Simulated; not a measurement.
# Li2O: a point defect seen from the nuclei (Cs on a Li site), part 2 of 2

How do the nuclei near a point defect see it? The defect is Cs on a Li site in Li2O (cell charge 0), first unrelaxed. The cell is a supercell built from a deposited structure from the Crystallography Open Database (COD). Planned: a single point, then a relaxation.

DFT, PBE, plane-wave PAW, default files, scalar-relativistic.

### 3 Ions relaxed

Input file input.yaml:

```yaml
crystal:
  lattice:
    - [0.0, 4.61, 4.61]
    - [4.61, 0.0, 4.61]
    - [4.61, 4.61, 0.0]
  atoms:
    - { symbol: Cs, position: [0.125, 0.125, 0.125] }
    - { symbol: Li, position: [0.125, 0.125, 0.625] }
    - { symbol: Li, position: [0.125, 0.625, 0.125] }
    - { symbol: Li, position: [0.125, 0.625, 0.625] }
    - { symbol: Li, position: [0.625, 0.125, 0.125] }
    - { symbol: Li, position: [0.625, 0.125, 0.625] }
    - { symbol: Li, position: [0.625, 0.625, 0.125] }
    - { symbol: Li, position: [0.625, 0.625, 0.625] }
    - { symbol: Li, position: [0.375, 0.375, 0.375] }
    - { symbol: Li, position: [0.375, 0.375, 0.875] }
    - { symbol: Li, position: [0.375, 0.875, 0.375] }
    - { symbol: Li, position: [0.375, 0.875, 0.875] }
    - { symbol: Li, position: [0.875, 0.375, 0.375] }
    - { symbol: Li, position: [0.875, 0.375, 0.875] }
    - { symbol: Li, position: [0.875, 0.875, 0.375] }
    - { symbol: Li, position: [0.875, 0.875, 0.875] }
    - { symbol: O, position: [0.0, 0.0, 0.0] }
    - { symbol: O, position: [0.0, 0.0, 0.5] }
    - { symbol: O, position: [0.0, 0.5, 0.0] }
    - { symbol: O, position: [0.0, 0.5, 0.5] }
    - { symbol: O, position: [0.5, 0.0, 0.0] }
    - { symbol: O, position: [0.5, 0.0, 0.5] }
    - { symbol: O, position: [0.5, 0.5, 0.0] }
    - { symbol: O, position: [0.5, 0.5, 0.5] }
kpoints:
  mp_grid: { grid: [4, 4, 4] }
scf:
  occupations: { method: fermi_dirac, width: 0.01 }
hamiltonian:
  xc: pbe
  pseudopotentials: { kind: paw }
output:
  forces: true
  stress: true
  populations: true
  efg:
    quadrupole_moments_barn: { Cs: -0.00343, Li: -0.0401, O: -0.02558 }
    contact_densities: true
relax:
  f_tol: 0.03
  max_steps: 40
```

The run is started by

```
$ dft run input.yaml --threads 1 --pin off --max-ram 2560MiB --backend cpu --events-out ev --progress --plain --runs-dir out
```

Log:

```text
Warning: output.stress: scf.convergence.dr2_threshold = 1e-7 eV (the SCF's general default) is looser than the 2.4e-9 eV advised for a printed stress (1e-10 eV for each atom of the cell: 24). What an SCF threshold leaves in a stress goes as its square root, and in the free energy as the threshold itself, and one threshold admits the most on a small cell: of the crystals measured, under no hybrid functional and no lock of the moments, on runs that ended without the residual-converged pass, on stresses that held no estimate of that error, the worst erred by over 100 MPa in a component at 1e-7 eV an atom and by under 5 at 1e-10. Every solve of this run answers to scf.convergence.dr2_threshold, and the tensor of one is reported: a single SCF on the reported geometry and on this run's grids (its basis.xc_grid and basis.ecutrho_ratio typed), with scf.convergence.dr2_threshold at 2.4e-9 eV or tighter, prints it and tightens no other solve. Else set scf.convergence.dr2_threshold to 2.4e-9 eV or tighter. The threshold is an SCF's pass mark: one that does not reach it within its budget of iterations ends unconverged, or closes short of it on a stop that the run arms, and scf.convergence.dr2_threshold's page says what that costs each kind of run
Warning: RAYON_NUM_THREADS=1 ignored (pool sized by the plan → 1); use --threads N
Cs: output.efg is read without spin–orbit coupling, which moves field gradients at and beside such atoms by some per cent and up to a factor of two; PAW files take it under magnetization.noncollinear and magnetization.spin_orbit
Engine: dft, x86_64-unknown-linux-gnu
Pseudopotentials: kind: paw
Pseudopotential: Cs, paw, valence charge 9, recommended cutoff 420 eV (normal), Cs.paw
Pseudopotential: Li, paw, valence charge 3, recommended cutoff 420 eV (normal), Li.paw
Pseudopotential: O, paw, valence charge 6, recommended cutoff 420 eV (normal), O.paw
Functional definition: PBE
  parameter kappa = 0.804
  parameter beta = 0.06672455060314922
  exchange = pbe_x(kappa = kappa, mu = beta*pi^2/3)
  correlation = pbe_c(beta = beta)
Crystal: 24 atoms, lattice volume = 195.944 Å³
Basis set: ecut = 420 eV, 3839 PW (Γ), exchange–correlation on 90×90×90 points (8 copies of the dense FFT grid, shifted against one another)
Bands: 75, of which v1, the nominal top of the filled ones, is band 51 counted from 1 (50 counted from 0)
Symmetry: 24 space group operations
Space group: F-43m (ITA 216), of the structure as read, at distance tolerance 5.8e-5 Å
k-points: 8 of 64 (time reversal used)
Non-local potential: Cs, projectors of the file, l = 0: 3, l = 1: 2, l = 2: 2, l = 3: 2
Non-local potential: Li, projectors of the file, l = 0: 3, l = 1: 2, l = 2: 1
Non-local potential: O, projectors of the file, l = 0: 2, l = 1: 2, l = 2: 1
PAW form: soft (Blöchl's): semilocal exchange-correlation on the pseudo side does not see the compensation charge
PAW one-centre angular grid: Cs, 194 points (default); XC on 64 Gauss nodes
PAW one-centre angular grid: Li, 110 points (default); XC on 64 Gauss nodes
PAW one-centre angular grid: O, 110 points (default); XC on 64 Gauss nodes
Initial density: superposition of atomic densities (neutral atoms: chi_scale 0, normalization atom), corrected by the library's trained network
Initial wavefunctions: pseudopotential atomic-orbital guess
Functional: x = pbe(κ = 0.804, μ = 0.2195149727645171), c = pbe(β = 0.06672455060314922)
SCF iter   1: F=—  HF=-13289.255837 eV  |F-HF|=—  |Δ(HF+E_count)|=         —  Δρ=1.30e-2  dr2=4.10e-1  ethr=1.77e-3  ⟨swp⟩=8.2  Hψ=3086  notcnv=0  defer=55
preconditioner: auto → Resta (q_TF=auto, 2.447 Å⁻¹)  ε∞=3.2  [insulator: Δε(μ)=2.817 eV  Ē_g=14.896 eV  σ=0.010 eV  W_gap=1.00  n_scr=58 (ndim 8)  ℏωp=22.2 eV  f_vac=0.000  D(μ)=0.00/eV (n_scr^D=0)  ε∞_Penn≈3.2]
SCF iter   2: F=—  HF=-13289.169474 eV  |F-HF|=—  |Δ(HF+E_count)|=   8.64e-2  Δρ=6.14e-3  dr2=1.19e-1  ethr=4.02e-4  ⟨swp⟩=2.0  Hψ=756  notcnv=0  defer=132
SCF iter   3: F=—  HF=-13289.144958 eV  |F-HF|=—  |Δ(HF+E_count)|=   2.45e-2  Δρ=1.20e-3  dr2=6.99e-3  ethr=1.17e-4  ⟨swp⟩=2.5  Hψ=733  notcnv=0  defer=132
SCF iter   4: F=—  HF=-13289.143204 eV  |F-HF|=—  |Δ(HF+E_count)|=   1.75e-3  Δρ=4.30e-4  dr2=6.40e-4  ethr=6.86e-6  ⟨swp⟩=2.1  Hψ=816  notcnv=0  defer=132
SCF iter   5: F=—  HF=-13289.142993 eV  |F-HF|=—  |Δ(HF+E_count)|=   2.12e-4  Δρ=1.16e-4  dr2=4.21e-5  ethr=6.27e-7  ⟨swp⟩=2.0  Hψ=747  notcnv=0  defer=132
SCF iter   6: F=-13289.142988 eV  HF=-13289.142988 eV  |F-HF|=3.25e-7  |Δ(HF+E_count)|=   4.48e-6  Δρ=3.21e-5  dr2=2.17e-6  ethr=2.21e-8  ⟨swp⟩=4.0  Hψ=1706  notcnv=0
SCF 1 converged in 6 iterations: F = -13289.142988 eV  dr2 = 2.17e-6
relax step   1: F+E_penalty+E_count = -13289.14298800 eV  Δ(F+E_penalty+E_count) = +0.000e0 eV  max|allowed force component| = 5.910e0 eV/Å  Δτ_max = 0.0000 Å  (6 SCF iters, dr2 threshold 2.25e-5 eV, accepted)
[... 12 lines left out ...]
relax step   2: F+E_penalty+E_count = -13294.49656459 eV  Δ(F+E_penalty+E_count) = -5.354e0 eV  max|allowed force component| = 1.888e0 eV/Å  Δτ_max = 0.1951 Å  (6 SCF iters, dr2 threshold 1.00e-4 eV, accepted)
[... 9 lines left out ...]
relax step   3: F+E_penalty+E_count = -13295.60127228 eV  Δ(F+E_penalty+E_count) = -1.105e0 eV  max|allowed force component| = 4.722e-1 eV/Å  Δτ_max = 0.1098 Å  (6 SCF iters, dr2 threshold 1.00e-4 eV, accepted)
[... 9 lines left out ...]
relax step   4: F+E_penalty+E_count = -13295.71402412 eV  Δ(F+E_penalty+E_count) = -1.128e-1 eV  max|allowed force component| = 2.561e-1 eV/Å  Δτ_max = 0.0292 Å  (6 SCF iters, dr2 threshold 1.40e-5 eV, accepted)
[... 9 lines left out ...]
relax step   5: F+E_penalty+E_count = -13295.76077789 eV  Δ(F+E_penalty+E_count) = -4.675e-2 eV  max|allowed force component| = 1.463e-2 eV/Å  Δτ_max = 0.0320 Å  (6 SCF iters, dr2 threshold 4.11e-6 eV, accepted)
[... 14 lines left out ...]
relax step   6: F+E_penalty+E_count = -13295.76077790 eV  Δ(F+E_penalty+E_count) = -9.157e-9 eV  max|allowed force component| = 1.460e-2 eV/Å  Δτ_max = 0.0000 Å  (7 SCF iters, accepted)
NSCF: frozen V_eff on 8 k-points
the band table was solved once a step of the walk had ended and its energy, with any forces and stress, was formed, with the checks that follow a solve (3073 applications of the Hamiltonian). They found nothing against the state; the energy, forces and stress were not computed again (output.eigenvalues in the input reference)
SCF converged after 7 iterations
Free energy (F): -13295.760778 eV
Harris-Foulkes:  -13295.760778 eV  (|F-HF|=3.64e-12)
Internal energy: -13295.760778 eV  (E = F + TS)
E sigma→0 (E₀):  -13295.760778 eV
Fermi energy:    8.248242 eV
--- Per-component energies (eV) ---
  E_band       = -1170.271178
  E_kinetic    = 1939.735232
  E_local      = -4436.859750  (includes V_loc(G=0)·N_el)
  E_nonlocal   = -76.178633
  E_hartree    = 1514.819501
  E_xc         = -955.358572
  E_vxc        = -1127.056487  (∫ρ·V_xc dr)
  E_paw        = -6650.576962  (= ΣΔE_a)
  E_vpaw       = -499.570599  (= ΣTr[D̂ρ^β])
  E_aug_tail   = 0.020093  (compensation charges beyond the density's cutoff)
  E_ewald      = -4631.361686
  E_smearing   = -0.000000  (= −TS)
  E_closure    = 0.000000  (closes the sum)
  Σ components = -13295.760778   (vs F -13295.760778, Δ=0.00e0)
--- Forces (eV/Å), atoms counted from 1 ---
  atom   1  Cs    -0.00000000     0.00000000     0.00000000
  atom   2  Li    -0.00000000     0.00000000    -0.01460231
  atom   3  Li    -0.00000000    -0.01460231     0.00000000
  atom   4  Li     0.01460231     0.00000000     0.00000000
  atom   5  Li    -0.01460231     0.00000000     0.00000000
  atom   6  Li    -0.00000000     0.01460231     0.00000000
  atom   7  Li    -0.00000000     0.00000000     0.01460231
  atom   8  Li    -0.00000000    -0.00000000     0.00000000
  atom   9  Li     0.00000000    -0.00000000    -0.00000000
  atom  10  Li     0.00000000    -0.00000000    -0.01342708
  atom  11  Li     0.00000000    -0.01342708     0.00000000
  atom  12  Li     0.01342708    -0.00000000    -0.00000000
  atom  13  Li    -0.01342708    -0.00000000    -0.00000000
  atom  14  Li     0.00000000     0.01342708    -0.00000000
  atom  15  Li     0.00000000    -0.00000000     0.01342708
  atom  16  Li    -0.00000000     0.00000000    -0.00000000
  atom  17  O      0.00463884     0.00463884     0.00463884
  atom  18  O     -0.00463884    -0.00463884     0.00463884
  atom  19  O     -0.00463884     0.00463884    -0.00463884
  atom  20  O     -0.00311239     0.00311239     0.00311239
  atom  21  O      0.00463884    -0.00463884    -0.00463884
  atom  22  O      0.00311239    -0.00311239     0.00311239
  atom  23  O      0.00311239     0.00311239    -0.00311239
  atom  24  O     -0.00311239    -0.00311239    -0.00311239
  max |Σ_I F_I| component: 6.94e-18 eV/Å
--- Stress (GPa, compression-positive) ---
       20.701537      -0.000000      -0.000000
       -0.000000      20.701537       0.000000
       -0.000000       0.000000      20.701537
  P = ⅓ Tr σ = 20.7015 GPa (207.015 kbar)
--- PAW observables at the nuclei: V_zz in 10²¹ V/m², potentials from the cell's mean, atoms counted from 1 ---
  atom   1  Cs V_zz =    -0.000000   η = 0.0000   by run symmetry: forbidden   C_q = +0.0000 MHz
            electrostatic potential = -9375.525539 V   contact ρ = 1900646.646441 e/Å³
  atom   2  Li V_zz =    +0.152436   η = 0.8459   by run symmetry: allowed   C_q = -0.1478 MHz
            electrostatic potential = -169.957943 V   contact ρ = 94.793725 e/Å³
  atom   3  Li V_zz =    +0.152436   η = 0.8459   by run symmetry: allowed   C_q = -0.1478 MHz
            electrostatic potential = -169.957943 V   contact ρ = 94.793725 e/Å³
  atom   4  Li V_zz =    +0.152436   η = 0.8459   by run symmetry: allowed   C_q = -0.1478 MHz
            electrostatic potential = -169.957943 V   contact ρ = 94.793725 e/Å³
  atom   5  Li V_zz =    +0.152436   η = 0.8459   by run symmetry: allowed   C_q = -0.1478 MHz
            electrostatic potential = -169.957943 V   contact ρ = 94.793725 e/Å³
  atom   6  Li V_zz =    +0.152436   η = 0.8459   by run symmetry: allowed   C_q = -0.1478 MHz
            electrostatic potential = -169.957943 V   contact ρ = 94.793725 e/Å³
  atom   7  Li V_zz =    +0.152436   η = 0.8459   by run symmetry: allowed   C_q = -0.1478 MHz
            electrostatic potential = -169.957943 V   contact ρ = 94.793725 e/Å³
  atom   8  Li V_zz =    -0.000000   η = 0.0000   by run symmetry: forbidden   C_q = +0.0000 MHz
            electrostatic potential = -168.880632 V   contact ρ = 94.812898 e/Å³
  atom   9  Li V_zz =    +0.000000   η = 0.0000   by run symmetry: forbidden   C_q = -0.0000 MHz
            electrostatic potential = -169.202810 V   contact ρ = 94.659363 e/Å³
  atom  10  Li V_zz =    -0.222532   η = 0.8301   by run symmetry: allowed   C_q = +0.2158 MHz
            electrostatic potential = -168.942292 V   contact ρ = 94.734254 e/Å³
  atom  11  Li V_zz =    -0.222532   η = 0.8301   by run symmetry: allowed   C_q = +0.2158 MHz
            electrostatic potential = -168.942292 V   contact ρ = 94.734254 e/Å³
  atom  12  Li V_zz =    -0.222532   η = 0.8301   by run symmetry: allowed   C_q = +0.2158 MHz
            electrostatic potential = -168.942292 V   contact ρ = 94.734254 e/Å³
  atom  13  Li V_zz =    -0.222532   η = 0.8301   by run symmetry: allowed   C_q = +0.2158 MHz
            electrostatic potential = -168.942292 V   contact ρ = 94.734254 e/Å³
  atom  14  Li V_zz =    -0.222532   η = 0.8301   by run symmetry: allowed   C_q = +0.2158 MHz
            electrostatic potential = -168.942292 V   contact ρ = 94.734254 e/Å³
  atom  15  Li V_zz =    -0.222532   η = 0.8301   by run symmetry: allowed   C_q = +0.2158 MHz
            electrostatic potential = -168.942292 V   contact ρ = 94.734254 e/Å³
  atom  16  Li V_zz =    -0.000000   η = 0.0000   by run symmetry: forbidden   C_q = +0.0000 MHz
            electrostatic potential = -173.316404 V   contact ρ = 95.524490 e/Å³
  atom  17  O  V_zz =    -6.412220   η = 0.0000   by run symmetry: allowed   C_q = +3.9661 MHz
            electrostatic potential = -622.949315 V   contact ρ = 2155.900654 e/Å³
  atom  18  O  V_zz =    -6.412220   η = 0.0000   by run symmetry: allowed   C_q = +3.9661 MHz
            electrostatic potential = -622.949315 V   contact ρ = 2155.900654 e/Å³
  atom  19  O  V_zz =    -6.412220   η = 0.0000   by run symmetry: allowed   C_q = +3.9661 MHz
            electrostatic potential = -622.949315 V   contact ρ = 2155.900654 e/Å³
  atom  20  O  V_zz =    +0.487094   η = 0.0000   by run symmetry: allowed   C_q = -0.3013 MHz
            electrostatic potential = -621.458092 V   contact ρ = 2154.951732 e/Å³
  atom  21  O  V_zz =    -6.412220   η = 0.0000   by run symmetry: allowed   C_q = +3.9661 MHz
            electrostatic potential = -622.949315 V   contact ρ = 2155.900654 e/Å³
  atom  22  O  V_zz =    +0.487094   η = 0.0000   by run symmetry: allowed   C_q = -0.3013 MHz
            electrostatic potential = -621.458092 V   contact ρ = 2154.951732 e/Å³
  atom  23  O  V_zz =    +0.487094   η = 0.0000   by run symmetry: allowed   C_q = -0.3013 MHz
            electrostatic potential = -621.458092 V   contact ρ = 2154.951732 e/Å³
  atom  24  O  V_zz =    +0.487094   η = 0.0000   by run symmetry: allowed   C_q = -0.3013 MHz
            electrostatic potential = -621.458092 V   contact ρ = 2154.951732 e/Å³
--- Band table (eV; the first three rows and the last of 8) ---
[... 4 lines left out ...]
--- Relaxed structure (6 steps of the walk, 6 accepted, 0 SCFs on fresh bases) ---
  F+E_penalty+E_count = -13295.76077790 eV   max|allowed force component| = 1.460e-2 eV/Å
  atoms:
    - { symbol: Cs, position: [0.125, 0.125, 0.125] }
    - { symbol: Li, position: [0.11613476409851374, 0.11613476409851374, 0.6338652359014861] }
    - { symbol: Li, position: [0.11613476409851375, 0.6338652359014861, 0.11613476409851375] }
    - { symbol: Li, position: [0.11613476409851364, 0.6338652359014862, 0.6338652359014862] }
    - { symbol: Li, position: [0.6338652359014861, 0.11613476409851375, 0.11613476409851375] }
    - { symbol: Li, position: [0.6338652359014862, 0.11613476409851364, 0.6338652359014862] }
    - { symbol: Li, position: [0.6338652359014862, 0.6338652359014862, 0.11613476409851364] }
    - { symbol: Li, position: [0.625, 0.625, 0.625] }
    - { symbol: Li, position: [0.375, 0.375, 0.375] }
    - { symbol: Li, position: [0.39215144903683574, 0.39215144903683574, 0.8578485509631643] }
    - { symbol: Li, position: [0.39215144903683574, 0.8578485509631643, 0.39215144903683585] }
    - { symbol: Li, position: [0.39215144903683574, 0.8578485509631643, 0.8578485509631641] }
    - { symbol: Li, position: [0.8578485509631643, 0.39215144903683574, 0.39215144903683585] }
    - { symbol: Li, position: [0.8578485509631643, 0.39215144903683574, 0.8578485509631641] }
    - { symbol: Li, position: [0.8578485509631643, 0.8578485509631643, 0.39215144903683574] }
    - { symbol: Li, position: [0.875, 0.875, 0.875] }
    - { symbol: O, position: [-0.019185606030789108, -0.019185606030789115, -0.01918560603078912] }
    - { symbol: O, position: [-0.01918560603078911, -0.01918560603078911, 0.5575568180923672] }
    - { symbol: O, position: [-0.019185606030789115, 0.5575568180923672, -0.019185606030789115] }
    - { symbol: O, position: [-0.0035705020507315888, 0.5011901673502438, 0.5011901673502438] }
    - { symbol: O, position: [0.5575568180923672, -0.019185606030789115, -0.019185606030789115] }
    - { symbol: O, position: [0.5011901673502438, -0.0035705020507315888, 0.5011901673502438] }
    - { symbol: O, position: [0.5011901673502438, 0.5011901673502438, -0.003570502050731561] }
    - { symbol: O, position: [0.5011901673502438, 0.5011901673502438, 0.5011901673502438] }
--- Löwdin populations: 24 sites ---
  site symbol       q [e]
     0     Cs      7.7143
     1     Li      2.2842
     2     Li      2.2842
     3     Li      2.2842
     4     Li      2.2842
     5     Li      2.2842
     6     Li      2.2842
     7     Li      2.2733
     8     Li      2.2677
     9     Li      2.2928
    10     Li      2.2928
    11     Li      2.2928
    12     Li      2.2928
    13     Li      2.2928
    14     Li      2.2928
    15     Li      2.2680
    16      O      7.3161
    17      O      7.3161
    18      O      7.3161
    19      O      7.2853
    20      O      7.3161
    21      O      7.2853
    22      O      7.2853
    23      O      7.2853
  spilling = 0.015774 (of n_electrons = 102.000000)
```

Run time: 40 s. Hardware: 1 thread of Intel Xeon 6975P-C (Granite Rapids), shared host; peak memory 0.6 GiB.

Step by step:

```csv
step,energy change (eV),largest force component (eV/Å)
1,0.0000,5.910
2,-5.3536,1.888
3,-6.4583,0.472
4,-6.5710,0.256
5,-6.6178,0.015
6,-6.6178,0.015
```

Atom 17 and its like (O) moved farthest, 0.306 Å; the mean move was 0.114 Å.

The run ends with gap on the mesh 3.80 eV, largest force 0.015 eV/Å, pressure 20.7 GPa.

Beside the values of step 2 (V_zz in 10²¹ V/m²):

```csv
site,atoms,"V_zz, PBE","V_zz, PBE relaxed","η, PBE","η, PBE relaxed"
Cs,1,0.00,0.00,–,–
O17,"17, 18, 19, …",-2.68,-6.41,0.00,0.00
Li10,"10, 11, 12, …",0.13,-0.22,0.26,0.83
Li2,"2, 3, 4, …",0.068,0.15,0.86,0.85
O20,"20, 22, 23, …",-0.21,0.49,0.00,0.00
Li9,9,0.00,0.00,–,–
Li16,16,0.00,0.00,–,–
Li8,8,0.00,0.00,–,–
```

Like atoms gathered into sites:

```csv
site,atoms,distance from the defect (Å),V_zz (10²¹ V/m²),η,C_Q (MHz)
Cs,1,0.00,0.00,–,0 (¹³³Cs)
O17,"17, 18, 19, 21",2.30,-6.41,0.00,3.97 (¹⁷O)
Li10,"10, 11, 12, 13, …",2.46,-0.22,0.83,0.216 (⁷Li)
Li2,"2, 3, 4, 5, …",3.26,0.15,0.85,-0.148 (⁷Li)
O20,"20, 22, 23, 24",3.83,0.49,0.00,-0.301 (¹⁷O)
Li9,9,3.99,0.00,–,0 (⁷Li)
Li16,16,3.99,0.00,–,0 (⁷Li)
Li8,8,4.61,0.00,–,0 (⁷Li)
```

Direction of the V_zz axis (Cartesian unit vector):

```csv
site,atom,x,y,z
Li2,2,0.71,-0.71,0.00
Li10,10,0.71,0.71,0.00
O17,17,0.58,0.58,0.58
O20,20,0.58,-0.58,-0.58
```

The sizes of the gradients above 0.15 moved by 99 % in the median, over a factor of two at the site that moves most (small gradients counted from 0.15; O17, -2.68 to -6.41), with a change of sign at Li10, O20.

### 4 From gradients to spectra (values of step 3)

¹⁷O (I = 5/2, Q = -25.58 mb) at 9.40 T, Larmor frequency 54.3 MHz. Second-order quadrupolar shifts of the central transition; chemical shifts are not computed, so all sites share one zero.

```csv
site,count,C_Q (MHz),η,ν_Q (MHz),δ_QIS (ppm)
O17,4,3.97,0.00,0.595,-32.0
O20,4,-0.301,0.00,0.045,-0.2
```

¹⁷O central transition, static powder:

kHz, intensity and a bar:
```
     -6.1          4 
     -5.4         17 ####
     -4.6          9 ##
     -3.9          7 #
     -3.1          6 #
     -2.4          6 #
     -1.6          6 #
     -0.9          6 #
     -0.1        100 ##############################
      0.6          8 #
      1.4          5 #
      2.1          6 #
      2.9         12 ###
      3.6          3
```

### 5 Outcome

The summary covers parts 1 to 2.

| quantity | value |
| --- | --- |
| state (step 3) | gap on the mesh 3.80 eV, largest force 0.015 eV/Å, pressure 20.7 GPa |
| V_zz by site, step 3 (10²¹ V/m²) | Cs 0.00, O17 -6.41, Li10 -0.22, Li2 0.15, O20 0.49, Li9 0.00, Li16 0.00, Li8 0.00 |
| largest C_Q in size, step 3 | 3.97 MHz, ¹⁷O at O17 |
| step 3 (ions relaxed) against step 2 | 99 % in the median, over a factor of two at the site that moves most (small gradients counted from 0.15; O17, -2.68 to -6.41), with a change of sign at Li10, O20 |

In words: Site O17 (7 Li at 1.69–2.20 Å, 1 Cs at 2.30 Å) carries the largest gradient. The runs allow no spin. The relaxation kept the symmetry F-43m, so a distorted place of lower energy may have been missed. Moves of at most 0.31 Å on relaxation changed gradients by over a factor of two in size (gradients over 0.15 counted), so at some sites the starting positions were a poor guide. At 9.40 T the ¹⁷O line of the largest coupling listed spans about 3.7 kHz under magic-angle spinning and 9.1 kHz static, from the quadrupolar part alone (no shift anisotropy). The defect repeats with the cell of 24 atoms, so it feels its images: sites between two images don't show the values beside a lone defect, and zeros or small values of η there can come from the images' arrangement. The relaxation keeps the site symmetry -43m of the start, so the impurity can't leave its site; a start off the site could end lower. In separate tests V_zz from these PAW files lay typically within 2 to 3 % of all-electron values, with misses above 10 % on Li. The cell keeps the host's lattice, where the PBE pressure is 21 GPa. The gap, too, lacks spin–orbit coupling.

The gaps are Kohn-Sham values of a semilocal functional, not quasiparticle or optical gaps. Such gaps usually fall short of the measured ones.
